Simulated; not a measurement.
# NaH (Fm-3m): how far a G0W0 gap depends on its settings, part 2 of 2

unnamed code, plane waves. The steps go on from the part before.

### Step 4. From HSE06, 60 empty bands, 80 eV

File input.yaml:

```yaml
crystal:
  lattice:
    - [0.0, 2.3975116422, 2.3975116422]
    - [2.3975116422, 0.0, 2.3975116422]
    - [2.3975116422, 2.3975116422, 0.0]
  atoms:
    - { symbol: Na, position: [0.0, 0.0, 0.0] }
    - { symbol: H, position: [0.5, 0.5, 0.5] }
kpoints:
  mp_grid: { grid: [4, 4, 4] }
hamiltonian:
  xc: hse06
scf:
  occupations: { method: fixed }
gw:
  n_empty_bands: 60
  ecut_chi: 80
  qp_bands: [v1, c1]
  qp_kpoints: band_edges
  screening: { model: contour_deformation }
```

Run with:

```sh
$ dft run input.yaml --threads 4 --pin off --max-ram 3686MiB --backend cpu --events-out ev --progress --plain --runs-dir out
```

Standard output:

```text
Warning: RAYON_NUM_THREADS=4 ignored (pool sized by the plan → 4); use --threads N
Engine: dft, aarch64-unknown-linux-gnu
Pseudopotentials: kind: paw
Pseudopotential: Na, paw, valence charge 9, recommended cutoff 420 eV (normal), Na.paw
Pseudopotential: H, paw, valence charge 1, recommended cutoff 420 eV (normal), H.paw
Functional definition: HSE06
  parameter a = 0.25
  parameter omega = 0.11/bohr
  exchange = pbe_x - a*pbe_x_sr(omega) + a*exact_x_sr(omega)
  correlation = pbe_c
davidson cushion auto → on  (no smearing: the cushion is to keep the highest requested band from converging to the state above it; pin scf.eigensolver.cushion to override)
Crystal: 2 atoms, lattice volume = 27.562 Å³
Basis set: ecut = 420 eV, 537 PW (Γ)
Bands: 9, of which v1, the nominal top of the filled ones, is band 5 counted from 1 (4 counted from 0)
Symmetry: 48 space group operations
Space group: Fm-3m (ITA 225), of the structure as read, at distance tolerance 3.0e-5 Å
k-points: 8 of 64
Non-local potential: Na, projectors of the file, l = 0: 3, l = 1: 2, l = 2: 1
Non-local potential: H, projectors of the file, l = 0: 2, l = 1: 1
PAW form: soft (Blöchl's): semilocal exchange-correlation on the pseudo side does not see the compensation charge
PAW frozen core: Na, regenerated for the run's functional, and the local potential with it (the file was generated under x = pbe(κ = 0.804, μ = 0.2195149727645171), c = pbe(β = 0.06672455060314922))
PAW one-centre angular grid: Na, 110 points (default); XC on 96 Gauss nodes
PAW one-centre angular grid: H, 110 points (default); XC on 64 Gauss nodes
Initial density: superposition of atomic densities (neutral atoms: chi_scale 0, normalization atom), corrected by the library's trained network
Initial wavefunctions: pseudopotential atomic-orbital guess
Functional: x = pbe(κ = 0.804, μ = 0.2195149727645171), c = pbe(β = 0.06672455060314922), warm-up for x = pbe(κ = 0.804, μ = 0.2195149727645171) + 0.25 (exact − pbe) at short range (hse, ω = 0.20786987370883472 Å⁻¹), c = pbe(β = 0.06672455060314922); HSE06 as pw.x's `hse` composes it (authors' and Libxc's form: `xc: wpbeh`)
SCF iter   1: F=—  HF=-1502.679119 eV  |F-HF|=—  |Δ(HF+E_count)|=         —  Δρ=7.22e-4  dr2=1.34e-4  ethr=1.77e-3  ⟨swp⟩=2.0  Hψ=540  notcnv=0
preconditioner: auto → none  [insulator: Δε(μ)=3.791 eV  Ē_g=11.203 eV  n_scr=8 (ndim 8)  ℏωp=10.0 eV  f_vac=0.000]
iter 2 solved again at ethr=1.20e-7 eV; its pass at ethr=1.34e-6 eV (dr2=1.20e-5 eV) is discarded
SCF iter   2: F=-1502.679214 eV  HF=-1502.679182 eV  |F-HF|=3.20e-5  |Δ(HF+E_count)|=   6.35e-5  Δρ=2.55e-4  dr2=1.20e-5  ethr=1.20e-7  ⟨swp⟩=2.0  Hψ=387  notcnv=0
SCF 1 stopped early in 2 iterations: F = -1502.679214 eV  dr2 = 1.20e-5
Initial density: handed on by an earlier stage of this run
Initial wavefunctions: those handed on with the density
Functional: x = pbe(κ = 0.804, μ = 0.2195149727645171) + 0.25 (exact − pbe) at short range (hse, ω = 0.20786987370883472 Å⁻¹), c = pbe(β = 0.06672455060314922); HSE06 as pw.x's `hse` composes it (authors' and Libxc's form: `xc: wpbeh`)
Exchange kernel: α = 0.2500, screened, ω = 0.2079 Å⁻¹, Wigner–Seitz truncation, v(0) = 991.9474 eV·Å³, q-mesh 4×4×4, nearest image of the exchange supercell L = 13.56 Å, pair-density grid 15×15×15, without the augmentation charges, whose exchange is taken in its separable form by FFT convolution over the k-point mesh (sized by the pseudopotential files, 20×20×20 at the most), smooth part of the exact exchange by density-matrix convolution
Frozen-core exchange: fock
SCF iter   1: F=—  HF=-1502.903675 eV  |F-HF|=—  |Δ(HF+E_count)|=         —  Δρ=5.54e-3  dr2=4.25e-3  ethr=1.20e-6  ⟨swp⟩=5.1  Hψ=335  notcnv=0
preconditioner: auto → none  [insulator: Δε(μ)=4.806 eV  Ē_g=12.563 eV  n_scr=8 (ndim 8)  ℏωp=10.0 eV  f_vac=0.000]
SCF iter   2: F=—  HF=-1502.900986 eV  |F-HF|=—  |Δ(HF+E_count)|=   2.69e-3  Δρ=1.00e-3  dr2=2.94e-4  ethr=1.20e-6  ⟨swp⟩=3.8  Hψ=258  notcnv=0
SCF iter   3: F=—  HF=-1502.902262 eV  |F-HF|=—  |Δ(HF+E_count)|=   1.28e-3  Δρ=6.56e-4  dr2=8.06e-5  ethr=1.20e-6  ⟨swp⟩=3.0  Hψ=224  notcnv=0
SCF iter   4: F=—  HF=-1502.902250 eV  |F-HF|=—  |Δ(HF+E_count)|=   1.20e-5  Δρ=1.68e-4  dr2=5.74e-6  ethr=7.65e-7  ⟨swp⟩=3.0  Hψ=195  notcnv=0
SCF iter   5: F=-1502.902261 eV  HF=-1502.902261 eV  |F-HF|=4.05e-8  |Δ(HF+E_count)|=   1.04e-5  Δρ=3.74e-5  dr2=6.38e-7  ethr=4.69e-8  ⟨swp⟩=3.0  Hψ=216  notcnv=0
SCF 2 stopped early in 5 iterations: F = -1502.902261 eV  dr2 = 6.38e-7
hybrid outer 1: dexx = +1.290e-3 eV, tail = 5.51e-6 eV
Exchange kernel: α = 0.2500, screened, ω = 0.2079 Å⁻¹, Wigner–Seitz truncation, v(0) = 991.9474 eV·Å³, q-mesh 4×4×4, nearest image of the exchange supercell L = 13.56 Å, pair-density grid 15×15×15, without the augmentation charges, whose exchange is taken in its separable form by FFT convolution over the k-point mesh (sized by the pseudopotential files, 20×20×20 at the most), smooth part of the exact exchange by density-matrix convolution
Frozen-core exchange: fock
SCF iter   1: F=—  HF=-1502.902200 eV  |F-HF|=—  |Δ(HF+E_count)|=         —  Δρ=6.15e-5  dr2=6.01e-7  ethr=2.75e-7  ⟨swp⟩=2.0  Hψ=176  notcnv=0
preconditioner: auto → none  [insulator: Δε(μ)=4.850 eV  Ē_g=12.585 eV  n_scr=8 (ndim 8)  ℏωp=10.0 eV  f_vac=0.000]
iter 2 solved again at ethr=2.34e-11 eV; its pass at ethr=5.09e-9 eV (dr2=2.34e-9 eV) is discarded
SCF iter   2: F=-1502.902200 eV  HF=-1502.902200 eV  |F-HF|=2.27e-9  |Δ(HF+E_count)|=   2.74e-7  Δρ=6.33e-6  dr2=1.01e-8  ethr=2.34e-11  ⟨swp⟩=2.2  Hψ=422  notcnv=0
SCF 3 converged in 2 iterations: F = -1502.902200 eV  dr2 = 1.01e-8
hybrid outer 2: dexx = +3.466e-8 eV, tail = 3.51e-8 eV, Δε = 2.75e-3 eV (about 3.50e-4 eV left of the loop's levels)
NSCF: frozen V_eff on 8 k-points
Exchange-term sweep: 0 of 8 (spin, k) points
Exchange-term sweep: 1 of 8 (spin, k) points
Exchange-term sweep: 2 of 8 (spin, k) points
Exchange-term sweep: 3 of 8 (spin, k) points
Exchange-term sweep: 4 of 8 (spin, k) points
Exchange-term sweep: 5 of 8 (spin, k) points
Exchange-term sweep: 6 of 8 (spin, k) points
Exchange-term sweep: 7 of 8 (spin, k) points
Exchange-term sweep: 8 of 8 (spin, k) points
G₀W₀ screening: q 1/8
G₀W₀ screening: q 2/8 (q-point 5)
G₀W₀ screening: q 3/8 (q-point 6)
G₀W₀ screening: q 4/8 (q-point 2)
G₀W₀ screening: q 5/8 (q-point 4)
G₀W₀ screening: q 6/8 (q-point 8)
G₀W₀ screening: q 7/8 (q-point 3)
G₀W₀ screening: q 8/8 (q-point 7)
G₀W₀ self-energy: k 1/4
G₀W₀ self-energy: k 2/4
G₀W₀ self-energy: k 3/4
G₀W₀ self-energy: k 4/4
NSCF: frozen V_eff on 1 k-points
hybrid SCF converged: 2 outer / 7 inner (+2 warm-up), last move |dexx| = 3.47e-8 eV, tail = 3.51e-8 eV
Stability not checked: this state was not tested for a lower state beside it, because the functional holds exact exchange (a hybrid, or Hartree-Fock), whose exchange loop this test does not read (fock_operator; see scf.lower_state_search)
Free energy (F): -1502.902200 eV
Frozen-core exchange: fock
Harris-Foulkes:  -1502.902200 eV  (|F-HF|=2.27e-9)
Internal energy: -1502.902200 eV  (E = F + TS)
E sigma→0 (E₀):  -1502.902200 eV
Fermi energy:    0.198665 eV
--- Per-component energies (eV) ---
  E_band       = -254.689529
  E_kinetic    = 134.663722
  E_local      = -1323.281792  (includes V_loc(G=0)·N_el)
  E_nonlocal   = 116.736101
  E_hartree    = 474.975744
  E_xc         = -39.025440
  E_vxc        = -49.695679  (∫ρ·V_xc dr)
  E_exx        = -44.649519  (= α·E_x^exact, valence–valence)
  E_paw        = -228.324106  (= ΣΔE_a)
  E_vpaw       = 6.238520  (= ΣTr[D̂ρ^β])
  E_aug_tail   = -0.000954  (compensation charges beyond the density's cutoff)
  E_ewald      = -593.962044
  E_core_change = -0.033912  (= ΣΔE_core)
  E_smearing   = -0.000000  (= −TS)
  E_closure    = -0.000000  (closes the sum)
  Σ components = -1502.902200   (vs F -1502.902200, Δ=0.00e0)
--- Band table (eV; the first three rows and the last of 8) ---
  k-point 0: bands = ["-53.9561", "-24.0856", "-24.0856", "-24.0856", "-3.8148", "12.4009", "17.3188"]
  k-point 1: bands = ["-53.9525", "-24.1347", "-24.0912", "-24.0912", "-2.6530", "8.7778", "13.2670"]
  k-point 2: bands = ["-53.9488", "-24.1829", "-24.0967", "-24.0967", "-0.7651", "5.0483", "12.5240"]
  k-point 7: bands = ["-53.9465", "-24.1433", "-24.1433", "-24.1205", "0.1987", "7.3935", "7.3935"]
  guard bands above this table: 2 of the run's 9 bands. The solve was not asked for them (output.publish_guard_bands: true or output.eigenvalues: true publishes all)
--- G₀W₀: contour deformation, 6 samples at zero and on the imaginary axis and 2 off it, 64 q-points, 60 empty bands' worth ---
  eigenvalues of the whole cell's RPA ε∞ on this k-mesh (on a slab, of 1 + 4πα/V) = 2.4923, 2.4923, 2.4923; static W/v taken at q = 0 is 0.401238
  bands read: the sum over 65 bands ends inside a degenerate multiplet in 1 slot, whose members it reads at an even weight; the widest, k=6: bands 65 to 66 (counted from 1) at 1/2 each
  gw.qp_kpoints: band_edges: 4 of 8 stored k-points solved, in 1 pass; an edge of the gap read off the rows below is read off those points alone
    valence top: of the k-points left out ik 5 came nearest to being solved in a further pass, in band 5 (counted from 1, as in the quasiparticle table): it holds the edge there only if its correction is more favourable than any solved in that band by at least 1.296 eV; those differ by 0.024 eV
    conduction bottom: of the k-points left out ik 5 came nearest to being solved in a further pass, in band 6 (counted from 1, as in the quasiparticle table): it holds the edge there only if its correction is more favourable than any solved in that band by at least 2.225 eV; those differ by 0.032 eV
    ik  band        ε_KS         Σx   Σc(E_QP)       V_xc       Z   E_QP_lin       E_QP  E_QP is
     2     5     -0.7651   -14.5635     2.1419   -11.2911  0.7776    -1.9180    -1.8956  root
     2     6      5.0483    -3.4422    -3.0301    -7.0867  0.8384     5.6668     5.6627  root
     4     5     -0.4848   -14.2611     2.0213   -11.1266  0.7810    -1.6185    -1.5979  root
     4     6      6.3922    -3.7060    -3.1401    -7.4671  0.8296     7.0179     7.0132  root
     6     5      0.0077   -14.2361     1.9510   -11.1763  0.7836    -1.1202    -1.1010  root
     6     6      5.9140    -3.8549    -3.0473    -7.5101  0.8327     6.5263     6.5220  root
     7     5      0.1987   -14.4331     1.9200   -11.4068  0.7854    -0.9260    -0.9076  root
     7     6      7.3935    -3.2951    -3.2972    -7.1812  0.8235     7.9872     7.9824  root
```

Wall time 9.7 s (4 threads of Arm Neoverse N1, shared host); peak memory 0.37 GiB.

With 60 empty bands and 80 eV for the screening, the 4×4×4 mesh shows 4.85 eV for HSE06 and 6.57 eV for the quasiparticles (+1.72 eV). The renormalisation factors Z of the two edge bands lie between 0.78 and 0.84.

### Step 5. From HSE06, 60 empty bands, 80 eV, q_mesh [1, 1, 1]

input.yaml: that of step 4 with these lines changed.

```diff
@@ -20 +20,2 @@
   screening: { model: contour_deformation }
+  q_mesh: [1, 1, 1]
```

Run with:

```sh
$ dft run input.yaml --threads 4 --pin off --max-ram 3686MiB --backend cpu --events-out ev --progress --plain --runs-dir out
```

Standard output, cut to the lines that bear on the results:

```text
Warning: RAYON_NUM_THREADS=4 ignored (pool sized by the plan → 4); use --threads N
[...]
[... 4 set-up lines as earlier in the session ...]
[...]
davidson cushion auto → on  (no smearing: the cushion is to keep the highest requested band from converging to the state above it; pin scf.eigensolver.cushion to override)
Crystal: 2 atoms, lattice volume = 27.562 Å³
Basis set: ecut = 420 eV, 537 PW (Γ)
Bands: 9, of which v1, the nominal top of the filled ones, is band 5 counted from 1 (4 counted from 0)
[... 2 set-up lines as earlier in the session ...]
k-points: 8 of 64
[...]
  `?` marks the rows in doubt; gw_qp.tsv's column doubts and the gw_qp event give each row's grounds
    ik  band        ε_KS         Σx   Σc(E_QP)       V_xc       Z   E_QP_lin       E_QP  E_QP is
     2     5     -0.7651   -17.3807     4.3565   -11.2911  0.7258    -2.5808    -2.4983  root
     2     6      5.0483    -1.7521    -4.8956    -7.0867  0.7460     5.4917     5.4873  root
     4     5     -0.4848   -17.2832     4.3942   -11.1266  0.7243    -2.3331    -2.2472  root
     4     6      6.3922    -2.2191    -4.8380    -7.4671  0.7443     6.8060     6.8022  root
     6     5      0.0077   -17.7599     4.6770   -11.1763  0.7198    -2.0033    -1.8988  root ?
     6     6      5.9140    -2.2564    -4.8141    -7.5101  0.7458     6.3581     6.3536  root
     7     5      0.1987   -18.1234     4.7765   -11.4068  0.7183    -1.8508    -1.7415  root ?
     7     6      7.3935    -2.0977    -4.7773    -7.1812  0.7452     7.7019     7.6997  root
```

Wall time 8.9 s (4 threads of Arm Neoverse N1, shared host); peak memory 0.38 GiB.

The quasiparticle solution at a band edge is in doubt, so no gap is taken from this run.

### Step 6. Results

What follows sums up all 2 parts.

```
start  potentials  frequencies  empty bands  cutoff (eV)   mesh  Kohn-Sham gap (eV)  G0W0 gap (eV)
  LDA         PAW         full           45          120  4×4×4                3.45           5.76
  PBE         PAW         full           15           60  4×4×4                3.80           5.83
HSE06         PAW         full           60           80  4×4×4                4.85           6.57
```

Gaps are those on each run's own mesh. Runs that failed or were set aside have no row.

Over the runs in the table the G0W0 gap on the mesh spans 5.76 to 6.57 eV, and the shift from the starting levels +1.72 to +2.32 eV; where more than one setting differs between two runs, no single one explains their difference. G0W0 here is at a finite number of bands, screening cutoff and k mesh, not at the basis limit.
